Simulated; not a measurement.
## Molecular dynamics of Li$_{7}$C$_{4}$O$_{12}$, charge -1

The input (input.yaml):

```yaml
accuracy: low
crystal:
  lattice:
    - [-2.2284, -3.859702, 0.0]
    - [6.6852, -3.859702, 0.0]
    - [0.0, 0.0, 5.1254]
  atoms:
    - { symbol: Li, position: [0.0, 0.6666667, 0.5] }
    - { symbol: Li, position: [0.0, 0.6666667, 0.0] }
    - { symbol: Li, position: [0.0, 0.3333333, 0.5] }
    - { symbol: C, position: [0.5, 0.5, 0.25] }
    - { symbol: C, position: [0.5, 0.5, 0.75] }
    - { symbol: O, position: [0.35445, 0.64555, 0.25] }
    - { symbol: O, position: [0.2089, 0.5, 0.75] }
    - { symbol: O, position: [0.35445, 0.35445, 0.25] }
    - { symbol: O, position: [0.14555, 0.85445, 0.75] }
    - { symbol: O, position: [0.7911, 0.5, 0.25] }
    - { symbol: O, position: [0.14555, 0.14555, 0.75] }
    - { symbol: Li, position: [0.5, 0.8333333, 0.0] }
    - { symbol: Li, position: [0.5, 0.1666667, 0.5] }
    - { symbol: Li, position: [0.5, 0.1666667, 0.0] }
    - { symbol: Li, position: [0.5, 0.8333333, 0.5] }
    - { symbol: C, position: [0.0, 0.0, 0.25] }
    - { symbol: C, position: [0.0, 0.0, 0.75] }
    - { symbol: O, position: [0.85445, 0.14555, 0.25] }
    - { symbol: O, position: [0.7089, 0.0, 0.75] }
    - { symbol: O, position: [0.85445, 0.85445, 0.25] }
    - { symbol: O, position: [0.64555, 0.35445, 0.75] }
    - { symbol: O, position: [0.2911, 0.0, 0.25] }
    - { symbol: O, position: [0.64555, 0.64555, 0.75] }
total_charge: -1
basis:
  ecutwfc: 420.0
kpoints:
  mp_grid: { grid: [2, 2, 2] }
hamiltonian:
  xc: pbe
  dispersion: d3bj
scf:
  occupations: { method: fermi_dirac, width: 0.05 }
  lower_state_search: "off"
md:
  timestep: 1
  n_steps: 120
  ensemble: nve
  temperature: 1000.0
  initial_velocities: maxwell_boltzmann
  seed: 272082
```

Run as:

```bash
$ dft run input.yaml --threads 1 --pin off --max-ram 3072MiB --backend cpu --events-out ev --progress --plain --runs-dir out
```

It starts from an unrelaxed structure (largest force component 1.70 eV/Å).

Output, in part (step lines):

```
md step     0: t =     0.00 fs  T =  1000.0 K  F+E_penalty+E_count = -9253.52001238 eV  E_kin = 2.843720 eV  conserved = -9250.67629240 eV  (8 SCF iters)
md step     1: t =     1.00 fs  T =   978.7 K  F+E_penalty+E_count = -9253.45834788 eV  E_kin = 2.783065 eV  conserved = -9250.67528326 eV  (7 SCF iters)
md step     2: t =     2.00 fs  T =   940.9 K  F+E_penalty+E_count = -9253.35005354 eV  E_kin = 2.675720 eV  conserved = -9250.67433374 eV  (7 SCF iters)
md step     3: t =     3.00 fs  T =   891.7 K  F+E_penalty+E_count = -9253.20927383 eV  E_kin = 2.535744 eV  conserved = -9250.67353014 eV  (7 SCF iters)
md step     4: t =     4.00 fs  T =   835.4 K  F+E_penalty+E_count = -9253.04853402 eV  E_kin = 2.375708 eV  conserved = -9250.67282629 eV  (7 SCF iters)
md step     5: t =     5.00 fs  T =   776.1 K  F+E_penalty+E_count = -9252.87912087 eV  E_kin = 2.206963 eV  conserved = -9250.67215742 eV  (4 SCF iters)
md step     6: t =     6.00 fs  T =   717.5 K  F+E_penalty+E_count = -9252.71186252 eV  E_kin = 2.040352 eV  conserved = -9250.67151023 eV  (3 SCF iters)
md step     7: t =     7.00 fs  T =   663.3 K  F+E_penalty+E_count = -9252.55720141 eV  E_kin = 1.886255 eV  conserved = -9250.67094617 eV  (3 SCF iters)
[... lines left out ...]
md step   120: t =   120.00 fs  T =   490.5 K  F+E_penalty+E_count = -9252.06490220 eV  E_kin = 1.394815 eV  conserved = -9250.67008699 eV  (7 SCF iters)
```

The steps, from the saved trajectory:

```
time (fs)  T (K)  potential energy less start (eV)  conserved less start (meV/atom)
      0.0   1000                             0.000                             0.00
      4.0    835                             0.471                             0.15
      8.0    617                             1.096                             0.25
     12.0    519                             1.372                             0.16
     16.0    417                             1.660                             0.15
     20.0    363                             1.818                             0.24
     24.0    455                             1.551                             0.10
     28.0    491                             1.452                             0.18
     32.0    573                             1.218                             0.18
     36.0    681                             0.909                             0.08
     40.0    668                             0.948                             0.17
     44.0    654                             0.988                             0.14
     48.0    609                             1.114                             0.07
     52.0    436                             1.608                             0.21
     56.0    371                             1.793                             0.21
     60.0    420                             1.653                             0.11
     64.0    419                             1.657                             0.20
     68.0    495                             1.440                             0.20
     72.0    625                             1.069                             0.10
     76.0    687                             0.895                             0.17
     80.0    741                             0.740                             0.09
     84.0    700                             0.856                             0.17
     88.0    670                             0.942                             0.19
     92.0    683                             0.904                             0.08
     96.0    578                             1.205                             0.17
    100.0    506                             1.410                             0.20
    104.0    516                             1.380                             0.13
    108.0    504                             1.414                             0.18
    112.0    539                             1.315                             0.16
    116.0    559                             1.256                             0.07
    120.0    490                             1.455                             0.27
```

The run went to its last step. The conserved energy stayed within 0.29 meV per atom of its start (net change 0.27 meV per atom), so the integration is sound. The temperature averaged 0.58 of the 1000 K drawn at the start: a run that starts near a minimum puts about half its kinetic energy into the potential. A run of 0.12 ps of so small a system gives no equilibrium averages. Limits of this set-up: coarse k mesh, low accuracy level, charged cell in a uniform background, uncorrected.

Mean squared displacements from the first frame to the last, about the centre of mass: Li 0.09 Å², C 0.02 Å², O 0.04 Å².

Last frame:

```xyz
23
Lattice="-2.2284 -3.8597 0.0000 6.6852 -3.8597 0.0000 0.0000 0.0000 5.1254" Properties=species:S:1:pos:R:3
Li 4.395 -2.503 2.578
Li 4.444 -2.399 -0.074
Li 2.122 -1.249 2.770
C 2.321 -3.871 1.326
C 2.138 -3.812 3.865
O 3.598 -3.939 1.177
O 2.828 -2.798 3.893
O 1.724 -2.730 1.338
O 5.256 -3.884 3.617
O 1.621 -4.954 1.377
O 0.604 -0.972 3.997
Li 4.513 -5.197 -0.179
Li 0.148 -2.557 2.912
Li 0.103 -2.587 0.520
Li 4.412 -5.143 2.256
C 0.149 -0.070 1.294
C -0.104 0.010 3.675
O -0.895 -3.962 1.448
O -1.719 -2.709 3.531
O 3.920 -6.610 1.097
O 0.837 -3.877 3.903
O -0.563 -1.175 1.299
O 2.773 -4.933 3.914
```

Run time: 8.7 min on 1 thread of Arm Neoverse V1 (shared host), peak memory 0.49 GiB.
